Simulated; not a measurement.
# C₃H₉FMoO₄: one molecule under many settings, part 2 of 2

Gaussian basis; the settings change from run to run. The steps go on from the part before.

## Step 7: SPW92/def2-SVPD

Options: multiplicity 3, coordinates scaled by 0.96.

Contents of in.yaml:

```yaml
crystal:
  periodic: [false, false, false]
  atoms:
    - {symbol: C, position_ang: [1.581962, -1.971859, -0.555070]}
    - {symbol: O, position_ang: [0.611687, -1.232335, -1.103776]}
    - {symbol: Mo, position_ang: [-0.595470, -0.059953, -0.534276]}
    - {symbol: O, position_ang: [-1.941979, -0.441714, -1.300861]}
    - {symbol: F, position_ang: [-1.120784, 1.283652, 0.582201]}
    - {symbol: O, position_ang: [0.109011, 1.294456, -1.453568]}
    - {symbol: C, position_ang: [0.171720, 2.630898, -1.382118]}
    - {symbol: O, position_ang: [-0.599967, -0.987561, 1.012424]}
    - {symbol: C, position_ang: [-1.001582, -0.773740, 2.274761]}
    - {symbol: H, position_ang: [2.478484, -1.426188, -0.497916]}
    - {symbol: H, position_ang: [1.289879, -2.260145, 0.414962]}
    - {symbol: H, position_ang: [1.737839, -2.826351, -1.143055]}
    - {symbol: H, position_ang: [1.175806, 2.937928, -1.370090]}
    - {symbol: H, position_ang: [-0.305727, 3.046665, -2.219609]}
    - {symbol: H, position_ang: [-0.304229, 2.965960, -0.507134]}
    - {symbol: H, position_ang: [-0.219790, -1.006307, 2.936370]}
    - {symbol: H, position_ang: [-1.279264, 0.229578, 2.409212]}
    - {symbol: H, position_ang: [-1.823595, -1.392134, 2.487269]}
basis:
  gaussian: {orbitals: def2-SVPD}
magnetization: {spin_polarized: true, initial_magnetization: 2}
hamiltonian: {xc: {name: SPW92}}
```

Command:

```sh
$ dft run in.yaml --threads 4 --pin off --events-out ev --progress --plain --max-ram 46080MiB --backend cuda --devices 0, --max-vram 37GiB
```

What it wrote (excerpt; [...] marks lines left out):

```text
Functional definition: SPW92
  name "SPW92"
  cite "Dirac, Proc. Camb. Phil. Soc. 26, 376 (1930) doi:10.1017/S0305004100016108"
  cite "Slater, Phys. Rev. 81, 385 (1951) doi:10.1103/PhysRev.81.385"
  cite "Perdew & Wang, Phys. Rev. B 45, 13244 (1992) doi:10.1103/PhysRevB.45.13244"
[...]
2314 factors; their error is unknown
[...]
mean field -15899.67430333 eV, -584.3022534612 hartree, gradient 2.5e-6 eV, S^2 2.002382; 10 other end points of the search recorded, 0 dependent functions left out
reference -15899.67436237 eV, -584.3022556309 hartree; 42, 40 occupied and 239, 241 virtual orbitals, 2314 factors
Total energy: -15899.67436237 eV, -584.3022556309 hartree
```

Wall time 18 s (1 × H100 (card shared with other runs) with 4 threads of AMD EPYC 7R13, shared host); peak host memory 1 GiB.

⟨S²⟩ 2.002.

## Step 8: wB97X-V/def2-TZVPP

This run has a grid of angular degree 11, high accuracy, the search for lower states set to full.

Contents of in.yaml:

```yaml
crystal:
  periodic: [false, false, false]
  atoms:
    - {symbol: C, position_ang: [1.647877, -2.054020, -0.578198]}
    - {symbol: O, position_ang: [0.637174, -1.283682, -1.149766]}
    - {symbol: Mo, position_ang: [-0.620281, -0.062451, -0.556537]}
    - {symbol: O, position_ang: [-2.022895, -0.460119, -1.355063]}
    - {symbol: F, position_ang: [-1.167484, 1.337137, 0.606460]}
    - {symbol: O, position_ang: [0.113553, 1.348392, -1.514133]}
    - {symbol: C, position_ang: [0.178875, 2.740519, -1.439707]}
    - {symbol: O, position_ang: [-0.624966, -1.028710, 1.054608]}
    - {symbol: C, position_ang: [-1.043315, -0.805979, 2.369542]}
    - {symbol: H, position_ang: [2.581755, -1.485613, -0.518662]}
    - {symbol: H, position_ang: [1.343624, -2.354318, 0.432252]}
    - {symbol: H, position_ang: [1.810249, -2.944116, -1.190683]}
    - {symbol: H, position_ang: [1.224798, 3.060341, -1.427177]}
    - {symbol: H, position_ang: [-0.318465, 3.173609, -2.312093]}
    - {symbol: H, position_ang: [-0.316906, 3.089542, -0.528264]}
    - {symbol: H, position_ang: [-0.228948, -1.048237, 3.058719]}
    - {symbol: H, position_ang: [-1.332567, 0.239143, 2.509596]}
    - {symbol: H, position_ang: [-1.899578, -1.450140, 2.590905]}
basis:
  gaussian: {orbitals: def2-TZVPP, final_grid: {core_spheres: 5, valence_spheres: 4, degree: 11}}
hamiltonian: {xc: {name: wB97X-V}}
accuracy: high
scf: {lower_state_search: full}
output: {forces: true}
```

Same command.

What it wrote (excerpt; [...] marks lines left out):

```text
Functional definition: wB97X-V
  name "wB97X-V"
  cite "Mardirossian & Head-Gordon, Phys. Chem. Chem. Phys. 16, 9904 (2014) doi:10.1039/C3CP54374A"
  cite "Becke, J. Chem. Phys. 107, 8554 (1997) doi:10.1063/1.475007"
  cite "Vydrov & Van Voorhis, J. Chem. Phys. 133, 244103 (2010) doi:10.1063/1.3521275"
[...]
      + integral(e_c_pw_opposite_spin*poly(b97_u_opposite, cos0, cos1)) + vv10(b, c)
7971 factors; integrals over basis functions are off by at most 9.5e-7 eV
766 factors; integrals over basis functions are off by at most 2.0e-9 eV
[...]
mean field -16023.45472810 eV, -588.8511001701 hartree, gradient 7.5e-8 eV, S^2 0.000000; 3 other end points of the search recorded, 0 dependent functions left out
[...]
reference -16023.45472759 eV, -588.8511001512 hartree; 41, 41 occupied and 389, 389 virtual orbitals, 7971 factors
Total energy: -16023.45472759 eV, -588.8511001512 hartree
[...]
Atom 8 at    -1.043315    -0.805979     2.369542 Å, force    -0.107564     0.001060     0.395868 eV/Å
Atom 9 at     2.581755    -1.485613    -0.518662 Å, force     0.016078     0.015332     0.024843 eV/Å
Atom 10 at     1.343624    -2.354318     0.432252 Å, force    -0.009275    -0.028584    -0.004171 eV/Å
Atom 11 at     1.810249    -2.944116    -1.190683 Å, force     0.027047    -0.024264     0.016971 eV/Å
Atom 12 at     1.224798     3.060341    -1.427177 Å, force    -0.006621    -0.048424    -0.012312 eV/Å
Atom 13 at    -0.318465     3.173609    -2.312093 Å, force    -0.040224     0.027153    -0.000241 eV/Å
Atom 14 at    -0.316906     3.089542    -0.528264 Å, force     0.019290     0.015833    -0.014085 eV/Å
Atom 15 at    -0.228948    -1.048237     3.058719 Å, force     0.002190     0.011635     0.000434 eV/Å
Atom 16 at    -1.332567     0.239143     2.509596 Å, force    -0.016487     0.002250     0.020174 eV/Å
Atom 17 at    -1.899578    -1.450140     2.590905 Å, force    -0.003556     0.021399     0.010709 eV/Å
Dipole moment:     0.595602     0.016913     0.309546 e Å
```

Wall time 29 s (1 × H100 (card shared with other runs) with 4 threads of AMD EPYC 7R13, shared host); peak host memory 1.9 GiB.

Largest force 0.635 eV/Å, dipole 3.23 D.

## Step 9: SPW92/def2-mTZVP

This run has unrestricted orbitals, finite nuclei.

Edit in.yaml of step 8 so:

```diff
@@ -22,6 +22,4 @@
 basis:
-  gaussian: {orbitals: def2-TZVPP, final_grid: {core_spheres: 5, valence_spheres: 4, degree: 11}}
-hamiltonian: {xc: {name: wB97X-V}}
-accuracy: high
-scf: {lower_state_search: full}
-output: {forces: true}
+  gaussian: {orbitals: def2-mTZVP, nuclear_model: gaussian}
+magnetization: {spin_polarized: true, initial_magnetization: 0}
+hamiltonian: {xc: {name: SPW92}}
```

Command:

```sh
$ dft run in.yaml --threads 4 --pin off --events-out ev --progress --plain --max-ram 46080MiB --backend cpu
```

What it wrote:

```text
Functional definition: SPW92
  name "SPW92"
  cite "Dirac, Proc. Camb. Phil. Soc. 26, 376 (1930) doi:10.1017/S0305004100016108"
  cite "Slater, Phys. Rev. 81, 385 (1951) doi:10.1103/PhysRev.81.385"
  cite "Perdew & Wang, Phys. Rev. B 45, 13244 (1992) doi:10.1103/PhysRevB.45.13244"
  exchange = slater_x
  correlation = pw_c
1994 factors; their error is unknown
mean field evaluation 1: about -15884.9478 eV, gradient 9.8e1 eV
mean field evaluation 2: about -15563.5190 eV, gradient 2.8e2 eV
mean field evaluation 4: about -15896.4947 eV, gradient 8.3e1 eV
mean field evaluation 8: about -15919.8588 eV, gradient 4.4e0 eV
mean field evaluation 16: about -15919.8338 eV, gradient 6.9e-2 eV
mean field -15919.83377407 eV, -585.0431003460 hartree, gradient 2.7e-5 eV, S^2 0.000000; 0 other end points of the search recorded, 0 dependent functions left out
reference -15919.83384475 eV, -585.0431029435 hartree; 41, 41 occupied and 191, 191 virtual orbitals, 1994 factors
Total energy: -15919.83384475 eV, -585.0431029435 hartree
```

Wall time 4.5 s (4 threads of AMD EPYC 7R13, shared host).

⟨S²⟩ 0.000.

## Step 10: wB97/def2-mTZVPP

This run has multiplicity 3, atoms shaken by 0.08 Å, a point charge of -1.00 e beside it.

Contents of in.yaml:

```yaml
crystal:
  periodic: [false, false, false]
  atoms:
    - {symbol: C, position_ang: [1.732600, -2.034772, -0.522396]}
    - {symbol: O, position_ang: [0.624800, -1.204639, -1.297285]}
    - {symbol: Mo, position_ang: [-0.669956, -0.021216, -0.536948]}
    - {symbol: O, position_ang: [-2.039978, -0.453347, -1.335711]}
    - {symbol: F, position_ang: [-1.169285, 1.307714, 0.554279]}
    - {symbol: O, position_ang: [0.123731, 1.410167, -1.555507]}
    - {symbol: C, position_ang: [0.138789, 2.941993, -1.353302]}
    - {symbol: O, position_ang: [-0.476395, -1.031208, 1.108677]}
    - {symbol: C, position_ang: [-0.990741, -0.804672, 2.378867]}
    - {symbol: H, position_ang: [2.551939, -1.620794, -0.510060]}
    - {symbol: H, position_ang: [1.241232, -2.463534, 0.404540]}
    - {symbol: H, position_ang: [1.659296, -2.991338, -1.180660]}
    - {symbol: H, position_ang: [1.321758, 2.962590, -1.420904]}
    - {symbol: H, position_ang: [-0.288326, 3.281445, -2.278641]}
    - {symbol: H, position_ang: [-0.264484, 2.974149, -0.527067]}
    - {symbol: H, position_ang: [-0.288456, -1.082116, 2.934474]}
    - {symbol: H, position_ang: [-1.312667, 0.200730, 2.543636]}
    - {symbol: H, position_ang: [-2.037904, -1.464654, 2.662694]}
basis:
  gaussian: {orbitals: def2-mTZVPP, point_charges: [{charge: -1.00, position_ang: [7.249, -0.988, 0.394]}]}
magnetization: {spin_polarized: true, initial_magnetization: 2}
hamiltonian: {xc: {name: wB97}}
```

The command is unchanged.

What it wrote (excerpt; [...] marks lines left out):

```text
Functional definition: wB97
  name "wB97"
  cite "Chai & Head-Gordon, J. Chem. Phys. 128, 084106 (2008) doi:10.1063/1.2834918"
  cite "Becke, J. Chem. Phys. 107, 8554 (1997) doi:10.1063/1.475007"
[...]
  # The coefficients of nought are those of the uniform gas.
[...]
      + integral(e_c_pw_opposite_spin*poly(b97_u_opposite, 1, cos1, cos2, cos3, cos4))
2125 factors; their error is unknown
822 factors; integrals over basis functions are off by at most 2.5e-5 eV
[...]
mean field -16017.82665533 eV, -588.6442723104 hartree, gradient 1.1e-5 eV, S^2 2.020612; 6 other end points of the search recorded, 0 dependent functions left out
reference -16017.82663659 eV, -588.6442716219 hartree; 42, 40 occupied and 213, 215 virtual orbitals, 2125 factors
Total energy: -16017.82663659 eV, -588.6442716219 hartree
```

It took 75 s on 4 threads of AMD EPYC 7R13, shared host; peak memory 2.1 GiB.

⟨S²⟩ 2.021.

## Step 11: The runs in one table

| level | charge | multiplicity | geometry | functions | energy (eV) | time |
| --- | --- | --- | --- | --- | --- | --- |
| CAM-B3LYP/x2c-TZVPPall | 0 | 1 | scaled | 453 | -124347.975 | 16 s |
| B3LYP/def2-TZVPD | 0 | 1 | shaken | 432 | -16028.591 | 12 s |
| r2SCAN50/x2c-TZVPPall | 0 | 1 | relaxed | 453 | -124334.147 | 6 s |
| RPBE/def2-mTZVPP | 0 | 1 | relaxed, point charge | 255 | -16032.190 | 4.7 s |
| B3LYP/def2-SVPD | 0 | 1 | relaxed | 281 | -16013.743 | 3 s |
| SPW92/def2-SVPD | 0 | 3 | scaled | 281 | -15899.674 | 18 s |
| wB97X-V/def2-TZVPP | 0 | 1 | relaxed | 430 | -16023.455 | 29 s |
| SPW92/def2-mTZVP | 0 | 1 | relaxed | 232 | -15919.834 | 4.5 s |
| wB97/def2-mTZVPP | 0 | 3 | shaken, point charge | 255 | -16017.827 | 75 s |

## Step 12: Outcome

This closing draws on all 2 parts.

| quantity | value |
| --- | --- |
| runs | 9 |
| quickest | B3LYP/def2-SVPD, 3 s |
| slowest | wB97/def2-mTZVPP, 75 s |
| spread of total energies, same state and geometry | 108414.3 eV |
| dipole, same state and geometry | 3.23 to 3.42 D |

Run time spans a factor of 25, from B3LYP/def2-SVPD to wB97/def2-mTZVPP. The jobs differ in tasks and options as well as level. Total energies at one charge and spin differ by 108414 eV between levels, so only differences within one level mean anything. Some of these runs are scalar-relativistic and others not, which shifts the totals of all-electron atoms past neon by several eV an atom and more; core potentials, where a basis has them, take the core out of the total altogether. At the PBE0-D4/def2-TZVP geometry and in the same state, the sound runs without point charges leave forces up to 0.94 eV/Å (B3LYP/def2-SVPD).
